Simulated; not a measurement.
# SiAs+ (triplet): wave-function methods side by side at distance Si1–As2 = 3.267 Å, cc-pVDZ

How much of the correlation energy of SiAs+ (triplet) does each wave-function method recover here?

Method: cc-pVDZ, core rule «outside noble gas», up to 19 orbitals frozen; program: unnamed code, Gaussian basis.

The runs, in order: UHF; CCSD(T) on ROHF; CCSD(T) on UHF; BCCD(T) on ROHF; CISD as a restricted active space (open shells left free, so some higher excitations enter); CCSDT(Q) on ROHF; CCSDT(Q) on UHF; CCSDTQ on ROHF; CCSDTQ on UHF; CASSCF and MRCISD+Q, 4 electrons in 4 orbitals; CASSCF and NEVPT2, 4 electrons in 4 orbitals; CASSCF and MRCISD+Q, 8 electrons in 8 orbitals; CASSCF and NEVPT2, 8 electrons in 8 orbitals; Full CI.

3 further runs of the same task are left out: 2 for a known fault of the program, 1 that didn't finish. Runs told in other sessions of the task aren't counted.

## 1. What is computed

The geometry derives from a PBE0/def2-TZVP stationary point (not a proven minimum). One bond is set to the value named and the two fragments are kept rigid. No spin-orbit coupling is included. The filled d shell of As may be among the frozen orbitals whatever the setting's name suggests.

2 atoms, charge 1, spin multiplicity 3.

Atoms are counted from 1 here; the program's logs count them from 0.

No contacts short enough for the rule that draws bonds.

In the tables R marks a restricted open-shell determinant and U an unrestricted one; 'pair' is the active space of 4 electrons in 4 orbitals; 'valence' is the active space of 8 electrons in 8 orbitals; energies count from the table's Hartree-Fock row.

## 2. UHF

Input file in.yaml:

```yaml
crystal:
  periodic: [false, false, false]
  atoms:
    - {symbol: Si, position_ang: [0.000000, 0.000000, 0.000000]}
    - {symbol: As, position_ang: [0.000000, 0.000000, 3.267000]}
basis:
  gaussian: {orbitals: cc-pVDZ}
total_charge: 1
magnetization: {spin_polarized: true, initial_magnetization: 2}
hamiltonian: {xc: hf}
output: {orbitals: {seedname: orbitals}}
```

Launch:

```console
> dft run in.yaml --threads 1 --pin off --events-out ev --progress --plain --max-ram 4096MiB --backend cpu
```

Standard output:

```text
Functional definition: HF
  name "HF"
  cite "Fock, Z. Phys. 61, 126 (1930) doi:10.1007/BF01340294"
  parent pbe
  exchange = exact_x
  correlation = 0
514 factors; integrals over basis functions are off by at most 8.8e-4 eV
mean field evaluation 1: about -68643.1779 eV, gradient 1.4e1 eV
mean field evaluation 2: about -68643.1799 eV, gradient 1.4e1 eV
mean field evaluation 4: about -68646.3622 eV, gradient 2.7e0 eV
mean field evaluation 8: about -68647.2254 eV, gradient 1.3e0 eV
mean field evaluation 16: about -68647.4251 eV, gradient 1.3e-4 eV
mean field evaluation 32: about -68647.6093 eV, gradient 1.6e-5 eV
mean field evaluation 64: about -68647.5453 eV, gradient 2.1e-1 eV
mean field evaluation 96: about -68647.4255 eV, gradient 5.0e-2 eV
mean field evaluation 128: about -68646.8162 eV, gradient 9.2e-1 eV
mean field evaluation 160: about -68645.6180 eV, gradient 2.8e0 eV
mean field evaluation 192: about -68646.9431 eV, gradient 1.5e0 eV
mean field -68647.60932024 eV, -2522.7531114980 hartree, gradient 3.0e-6 eV, S^2 3.015658; 8 other end points of the search recorded, 0 dependent functions left out
reference -68647.60932024 eV, -2522.7531114980 hartree; 24, 22 occupied and 21, 23 virtual orbitals, 514 factors
Total energy: -68647.60932024 eV, -2522.7531114980 hartree
```

Wall time 3.9 s (1 thread of AMD EPYC 7R13, shared host).

From the report: ⟨S²⟩ of the determinant 3.016 (pure triplet: 2.00). The determinant of HF (⟨S²⟩ 3.02) is far from a pure spin state, so its energy mixes those of several spin states; that is harmless only where they are near-degenerate.

## 3. CCSD(T) on ROHF

Input file in.yaml:

```yaml
crystal:
  periodic: [false, false, false]
  atoms:
    - {symbol: Si, position_ang: [0.000000, 0.000000, 0.000000]}
    - {symbol: As, position_ang: [0.000000, 0.000000, 3.267000]}
basis:
  gaussian: {orbitals: cc-pVDZ}
total_charge: 1
magnetization: {spin_polarized: false, initial_magnetization: 2}
correlation: {method: ccsd_t, electrons: outside_noble_gas}
output: {forces: true}
```

Launched as before.

Standard output, cut to the lines that bear on the results:

```text
Functional definition: HF
  name "HF"
  cite "Fock, Z. Phys. 61, 126 (1930) doi:10.1007/BF01340294"
  parent pbe
[...]
514 factors; integrals over basis functions are off by at most 8.8e-4 eV
[...]
mean field -68646.62608280 eV, -2522.7169781887 hartree, gradient 2.1e-6 eV, S^2 2.000000; 21 other end points of the search recorded, 0 dependent functions left out
[...]
determinant -68646.62608280 eV, -2522.7169781887 hartree, with singles and doubles -68651.13397768 eV, -2522.8826402696 hartree
determinant -68646.12435931 eV, -2522.6985401904 hartree, with singles and doubles -68650.35451076 eV, -2522.8539953888 hartree
determinant -68646.00411374 eV, -2522.6941212471 hartree, with singles and doubles -68650.10556236 eV, -2522.8448467040 hartree
determinant -68645.71083023 eV, -2522.6833432769 hartree, with singles and doubles -68650.81474352 eV, -2522.8709086307 hartree
[...]
determinant -68645.71083023 eV, -2522.6833432769 hartree, with singles and doubles -68650.97485622 eV, -2522.8767926641 hartree
unrestricted determinant -68647.60932024 eV, -2522.7531114980 hartree, S^2 3.0157
19 core orbitals not correlated: weight in the atoms' cores, before any rotation towards them, 1.000 or more for the frozen orbitals, at most 0.000 for the correlated occupied ones
reference -68646.62608280 eV, -2522.7169781887 hartree; 5, 3 occupied and 21, 23 virtual orbitals, 514 factors
second order -3.20195883 eV of doubles, -0.07807400 eV of singles
cycle   1  -4.51110503 eV  change   -1.6e-6 eV  update   5.2e-6
[...]
cycle   6  -4.51110447 eV  change   -1.1e-6 eV  update   4.5e-7
perturbative correction -0.20601873 eV, -0.0075710486 hartree
[...]
Total energy: -68651.34320600 eV, -2522.8903292688 hartree
Atom 0 at     0.000000     0.000000     0.000000 Å, force    -0.000000    -0.000000     1.436517 eV/Å
Atom 1 at     0.000000     0.000000     3.267000 Å, force    -0.000000     0.000000    -1.436517 eV/Å
Dipole moment:     0.000000    -0.000000    -1.473271 e Å
```

Wall time 17 s (1 thread of AMD EPYC 7R13, shared host).

From the report: correlation -4.7171 eV; T1 0.074; largest double amplitude 0.23.

## 4. CCSD(T) on UHF

Changes to in.yaml since step 3:

```diff
@@ -8,3 +8,3 @@
 total_charge: 1
-magnetization: {spin_polarized: false, initial_magnetization: 2}
+magnetization: {spin_polarized: true, initial_magnetization: 2}
 correlation: {method: ccsd_t, electrons: outside_noble_gas}
```

Launched as before.

Standard output, cut to the lines that bear on the results:

```text
Functional definition: HF
  name "HF"
  cite "Fock, Z. Phys. 61, 126 (1930) doi:10.1007/BF01340294"
  parent pbe
[...]
514 factors; integrals over basis functions are off by at most 8.8e-4 eV
[...]
mean field -68647.60932024 eV, -2522.7531114980 hartree, gradient 1.8e-6 eV, S^2 3.015658; 31 other end points of the search recorded, 0 dependent functions left out
determinant -68647.60932024 eV, -2522.7531114980 hartree, with singles and doubles -68651.07179437 eV, -2522.8803550752 hartree
determinant -68647.42506235 eV, -2522.7463401453 hartree, with singles and doubles -68651.16485867 eV, -2522.8837751253 hartree
determinant -68646.92453571 eV, -2522.7279461305 hartree, with singles and doubles -68650.63685946 eV, -2522.8643715121 hartree
determinant -68646.89091881 eV, -2522.7267107324 hartree, with singles and doubles -68650.46464069 eV, -2522.8580425891 hartree
[...]
determinant -68646.92453571 eV, -2522.7279461305 hartree, with singles and doubles -68650.94291364 eV, -2522.8756187959 hartree
19 core orbitals not correlated: weight in the atoms' cores, before any rotation towards them, 1.000 or more for the frozen orbitals, at most 0.000 for the correlated occupied ones
reference -68647.42506235 eV, -2522.7463401453 hartree; 5, 3 occupied and 21, 23 virtual orbitals, 514 factors
second order -2.66997186 eV of doubles, -0.00000000 eV of singles
cycle   1  -3.75524194 eV  change    3.3e-6 eV  update   3.8e-6
[...]
cycle   4  -3.75524177 eV  change   -1.3e-6 eV  update   8.6e-7
perturbative correction -0.13502649 eV, -0.0049621319 hartree
[...]
Total energy: -68651.31533061 eV, -2522.8893048669 hartree
Atom 0 at     0.000000     0.000000     0.000000 Å, force     0.000000    -0.000000     1.468418 eV/Å
Atom 1 at     0.000000     0.000000     3.267000 Å, force    -0.000000     0.000000    -1.468418 eV/Å
Dipole moment:     0.000000    -0.000000    -1.457322 e Å
```

Run time: 31 s. Hardware: 1 thread of AMD EPYC 7R13, shared host.

From the report: ⟨S²⟩ of the determinant 2.714 (pure triplet: 2.00); correlation -3.8903 eV; T1 0.059; largest double amplitude 0.19. The determinant of CCSD(T) (⟨S²⟩ 2.71) is far from a pure spin state, so its energy mixes those of several spin states; high orders of coupled cluster remove much of that, low ones don't.

## 5. BCCD(T) on ROHF

Input file in.yaml:

```yaml
crystal:
  periodic: [false, false, false]
  atoms:
    - {symbol: Si, position_ang: [0.000000, 0.000000, 0.000000]}
    - {symbol: As, position_ang: [0.000000, 0.000000, 3.267000]}
basis:
  gaussian: {orbitals: cc-pVDZ}
total_charge: 1
magnetization: {spin_polarized: false, initial_magnetization: 2}
correlation: {method: bccd_t, electrons: outside_noble_gas}
```

The command is unchanged.

Standard output, cut to the lines that bear on the results:

```text
Functional definition: HF
  name "HF"
  cite "Fock, Z. Phys. 61, 126 (1930) doi:10.1007/BF01340294"
  parent pbe
[...]
514 factors; integrals over basis functions are off by at most 8.8e-4 eV
[...]
mean field -68646.62608280 eV, -2522.7169781887 hartree, gradient 2.1e-6 eV, S^2 2.000000; 21 other end points of the search recorded, 0 dependent functions left out
[...]
determinant -68646.62608280 eV, -2522.7169781887 hartree, with singles and doubles -68651.13397768 eV, -2522.8826402696 hartree
determinant -68646.12435931 eV, -2522.6985401904 hartree, with singles and doubles -68650.35451076 eV, -2522.8539953888 hartree
determinant -68646.00411374 eV, -2522.6941212471 hartree, with singles and doubles -68650.10556236 eV, -2522.8448467040 hartree
determinant -68645.71083023 eV, -2522.6833432769 hartree, with singles and doubles -68650.81474352 eV, -2522.8709086307 hartree
[...]
determinant -68644.21168582 eV, -2522.6282507362 hartree, with singles and doubles -68648.33798413 eV, -2522.7798894020 hartree
determinant -68646.62608280 eV, -2522.7169781887 hartree, with singles and doubles -68651.13718620 eV, -2522.8827581809 hartree
determinant -68645.71083023 eV, -2522.6833432769 hartree, with singles and doubles -68650.97485622 eV, -2522.8767926641 hartree
unrestricted determinant -68647.60932024 eV, -2522.7531114980 hartree, S^2 3.0157
19 core orbitals not correlated: weight in the atoms' cores, before any rotation towards them, 1.000 or more for the frozen orbitals, at most 0.000 for the correlated occupied ones
reference -68646.62608280 eV, -2522.7169781887 hartree; 5, 3 occupied and 21, 23 virtual orbitals, 514 factors
second order -3.20195883 eV of doubles, -0.07807400 eV of singles
cycle   1  -4.52111701 eV  change   -1.0e-2 eV  update   3.3e-2
[...]
cycle  17  -4.52648310 eV  change   -6.2e-6 eV  update   4.4e-6
perturbative correction -0.17529346 eV, -0.0064419160 hartree
Total energy: -68651.32785937 eV, -2522.8897652905 hartree
```

Run time: 17 s. Hardware: 1 thread of AMD EPYC 7R13, shared host.

From the report: correlation -4.7018 eV; largest double amplitude 0.19.

## 6. CISD as a restricted active space (open shells left free, so some higher excitations enter)

Changes to in.yaml since step 5:

```diff
@@ -9,2 +9,2 @@
 magnetization: {spin_polarized: false, initial_magnetization: 2}
-correlation: {method: bccd_t, electrons: outside_noble_gas}
+correlation: {active_space: {ras: {orbitals: [3, 2, 21], electrons: 8, max_holes: 2, max_particles: 2}, fixed_orbitals: true}}
```

The command is unchanged.

Standard output, cut to the lines that bear on the results:

```text
Functional definition: HF
  name "HF"
  cite "Fock, Z. Phys. 61, 126 (1930) doi:10.1007/BF01340294"
  parent pbe
[...]
514 factors; integrals over basis functions are off by at most 8.8e-4 eV
[...]
mean field -68646.62608280 eV, -2522.7169781887 hartree, gradient 2.1e-6 eV, S^2 2.000000; 13 other end points of the search recorded, 0 dependent functions left out
reference -68646.62608280 eV, -2522.7169781887 hartree; 24, 22 occupied and 21, 23 virtual orbitals, 514 factors
state -68650.73280343 eV, -2522.8678973882 hartree
Total energy: -68650.73280343 eV, -2522.8678973882 hartree
```

It took 3.5 s on 1 thread of AMD EPYC 7R13, shared host.

From the report: 9,528 determinants.

## 7. CCSDT(Q) on ROHF

Changes to in.yaml since step 6:

```diff
@@ -9,2 +9,2 @@
 magnetization: {spin_polarized: false, initial_magnetization: 2}
-correlation: {active_space: {ras: {orbitals: [3, 2, 21], electrons: 8, max_holes: 2, max_particles: 2}, fixed_orbitals: true}}
+correlation: {method: ccsdt_q, electrons: outside_noble_gas}
```

The command is unchanged.

Standard output, cut to the lines that bear on the results:

```text
Functional definition: HF
  name "HF"
  cite "Fock, Z. Phys. 61, 126 (1930) doi:10.1007/BF01340294"
  parent pbe
[...]
846 factors; integrals over basis functions are off by at most 1.3e-7 eV
[...]
mean field -68646.62609503 eV, -2522.7169786378 hartree, gradient 2.5e-6 eV, S^2 2.000000; 25 other end points of the search recorded, 0 dependent functions left out
[...]
determinant -68646.62609503 eV, -2522.7169786378 hartree, with singles and doubles -68651.13399825 eV, -2522.8826410258 hartree
determinant -68646.12438604 eV, -2522.6985411728 hartree, with singles and doubles -68650.35455364 eV, -2522.8539969645 hartree
determinant -68646.00413943 eV, -2522.6941221914 hartree, with singles and doubles -68650.10560230 eV, -2522.8448481716 hartree
determinant -68645.71085898 eV, -2522.6833443334 hartree, with singles and doubles -68650.81481668 eV, -2522.8709113193 hartree
[...]
determinant -68644.21169851 eV, -2522.6282512023 hartree, with singles and doubles -68648.33801586 eV, -2522.7798905681 hartree
determinant -68646.62609503 eV, -2522.7169786378 hartree, with singles and doubles -68651.13720885 eV, -2522.8827590131 hartree
determinant -68645.71085898 eV, -2522.6833443334 hartree, with singles and doubles -68650.97489345 eV, -2522.8767940322 hartree
unrestricted determinant -68647.60933436 eV, -2522.7531120170 hartree, S^2 3.0157
19 core orbitals not correlated: weight in the atoms' cores, before any rotation towards them, 1.000 or more for the frozen orbitals, at most 0.000 for the correlated occupied ones
reference -68646.62609503 eV, -2522.7169786378 hartree; 5, 3 occupied and 21, 23 virtual orbitals, 846 factors
second order -3.20198865 eV of doubles, -0.07807368 eV of singles
cycle   1  -3.99780208 eV  change   -7.2e-1 eV  update   1.1e-1
[...]
cycle  28  -4.79275072 eV  change    2.1e-7 eV  update   6.0e-7
perturbative correction -0.02296375 eV, -0.0008439024 hartree
Total energy: -68651.44180950 eV, -2522.8939528807 hartree
```

Wall time 31 s (1 thread of AMD EPYC 7R13, shared host).

From the report: correlation -4.8157 eV; T1 0.083; largest double amplitude 0.28.

## 8. CCSDT(Q) on UHF

Changes to in.yaml since step 7:

```diff
@@ -8,3 +8,3 @@
 total_charge: 1
-magnetization: {spin_polarized: false, initial_magnetization: 2}
+magnetization: {spin_polarized: true, initial_magnetization: 2}
 correlation: {method: ccsdt_q, electrons: outside_noble_gas}
```

Launched as before.

Standard output, cut to the lines that bear on the results:

```text
Functional definition: HF
  name "HF"
  cite "Fock, Z. Phys. 61, 126 (1930) doi:10.1007/BF01340294"
  parent pbe
[...]
846 factors; integrals over basis functions are off by at most 1.3e-7 eV
[...]
mean field -68647.60933436 eV, -2522.7531120170 hartree, gradient 5.8e-7 eV, S^2 3.015658; 32 other end points of the search recorded, 0 dependent functions left out
determinant -68647.60933436 eV, -2522.7531120170 hartree, with singles and doubles -68651.07181691 eV, -2522.8803559035 hartree
determinant -68647.42507529 eV, -2522.7463406210 hartree, with singles and doubles -68651.16488205 eV, -2522.8837759845 hartree
determinant -68646.92457171 eV, -2522.7279474538 hartree, with singles and doubles -68650.63656595 eV, -2522.8643607260 hartree
determinant -68646.89095112 eV, -2522.7267119198 hartree, with singles and doubles -68650.46468144 eV, -2522.8580440866 hartree
[...]
determinant -68647.42507529 eV, -2522.7463406210 hartree, with singles and doubles -68651.18033127 eV, -2522.8843437327 hartree
determinant -68646.92457171 eV, -2522.7279474538 hartree, with singles and doubles -68650.94278262 eV, -2522.8756139810 hartree
determinant -68646.86686782 eV, -2522.7258268748 hartree, with singles and doubles -68651.09795356 eV, -2522.8813164078 hartree
19 core orbitals not correlated: weight in the atoms' cores, before any rotation towards them, 1.000 or more for the frozen orbitals, at most 0.000 for the correlated occupied ones
reference -68647.42507529 eV, -2522.7463406210 hartree; 5, 3 occupied and 21, 23 virtual orbitals, 846 factors
second order -2.66998154 eV of doubles, -0.00000000 eV of singles
cycle   1  -3.31108047 eV  change   -6.4e-1 eV  update   8.6e-2
[...]
cycle  39  -4.00293387 eV  change   -1.6e-7 eV  update   2.3e-7
perturbative correction -0.02217125 eV, -0.0008147784 hartree
Total energy: -68651.45018041 eV, -2522.8942605058 hartree
```

Wall time 50 s (1 thread of AMD EPYC 7R13, shared host).

From the report: ⟨S²⟩ of the determinant 2.714 (pure triplet: 2.00); correlation -4.0251 eV; T1 0.091; largest double amplitude 0.29. The determinant of CCSDT(Q) (⟨S²⟩ 2.71) is far from a pure spin state, so its energy mixes those of several spin states; high orders of coupled cluster remove much of that, low ones don't.

## 9. CCSDTQ on ROHF

Changes to in.yaml since step 8:

```diff
@@ -8,3 +8,3 @@
 total_charge: 1
-magnetization: {spin_polarized: true, initial_magnetization: 2}
-correlation: {method: ccsdt_q, electrons: outside_noble_gas}
+magnetization: {spin_polarized: false, initial_magnetization: 2}
+correlation: {method: ccsdtq, electrons: outside_noble_gas}
```

Launch:

```console
> dft run in.yaml --threads 2 --pin off --events-out ev --progress --plain --max-ram 24576MiB --backend cuda --devices 0, --max-vram 18GiB
```

Standard output, cut to the lines that bear on the results:

```text
Functional definition: HF
  name "HF"
  cite "Fock, Z. Phys. 61, 126 (1930) doi:10.1007/BF01340294"
  parent pbe
[...]
846 factors; integrals over basis functions are off by at most 1.3e-7 eV
[...]
mean field -68646.62609503 eV, -2522.7169786378 hartree, gradient 2.5e-6 eV, S^2 2.000000; 26 other end points of the search recorded, 0 dependent functions left out
[...]
determinant -68646.62609503 eV, -2522.7169786378 hartree, with singles and doubles -68651.13399926 eV, -2522.8826410629 hartree
determinant -68646.12438604 eV, -2522.6985411728 hartree, with singles and doubles -68650.35455433 eV, -2522.8539969902 hartree
determinant -68646.00413943 eV, -2522.6941221914 hartree, with singles and doubles -68650.10560023 eV, -2522.8448480956 hartree
determinant -68645.71085898 eV, -2522.6833443334 hartree, with singles and doubles -68650.81481647 eV, -2522.8709113115 hartree
[...]
determinant -68644.21169851 eV, -2522.6282512023 hartree, with singles and doubles -68648.33801268 eV, -2522.7798904511 hartree
determinant -68646.62609503 eV, -2522.7169786378 hartree, with singles and doubles -68651.13720767 eV, -2522.8827589698 hartree
determinant -68645.71085898 eV, -2522.6833443334 hartree, with singles and doubles -68650.97489020 eV, -2522.8767939129 hartree
[...]
unrestricted determinant -68647.60933436 eV, -2522.7531120170 hartree, S^2 3.0157
19 core orbitals not correlated: weight in the atoms' cores, before any rotation towards them, 1.000 or more for the frozen orbitals, at most 0.000 for the correlated occupied ones
reference -68646.62609503 eV, -2522.7169786378 hartree; 5, 3 occupied and 21, 23 virtual orbitals, 846 factors
second order -3.20198865 eV of doubles, -0.07807368 eV of singles
cycle   1  -3.99780391 eV  change   -7.2e-1 eV  update   1.1e-1
[...]
cycle  35  -4.81253130 eV  change    9.6e-8 eV  update   6.2e-7
Total energy: -68651.43862633 eV, -2522.8938359011 hartree
```

Run time: 96 s. Hardware: 1 × H100 (card shared with other runs) with 2 threads of AMD EPYC 7R13, shared host; peak host memory 0.84 GiB.

From the report: correlation -4.8125 eV; T1 0.084; largest double amplitude 0.28.

(Part 1 of 2 ends here.)
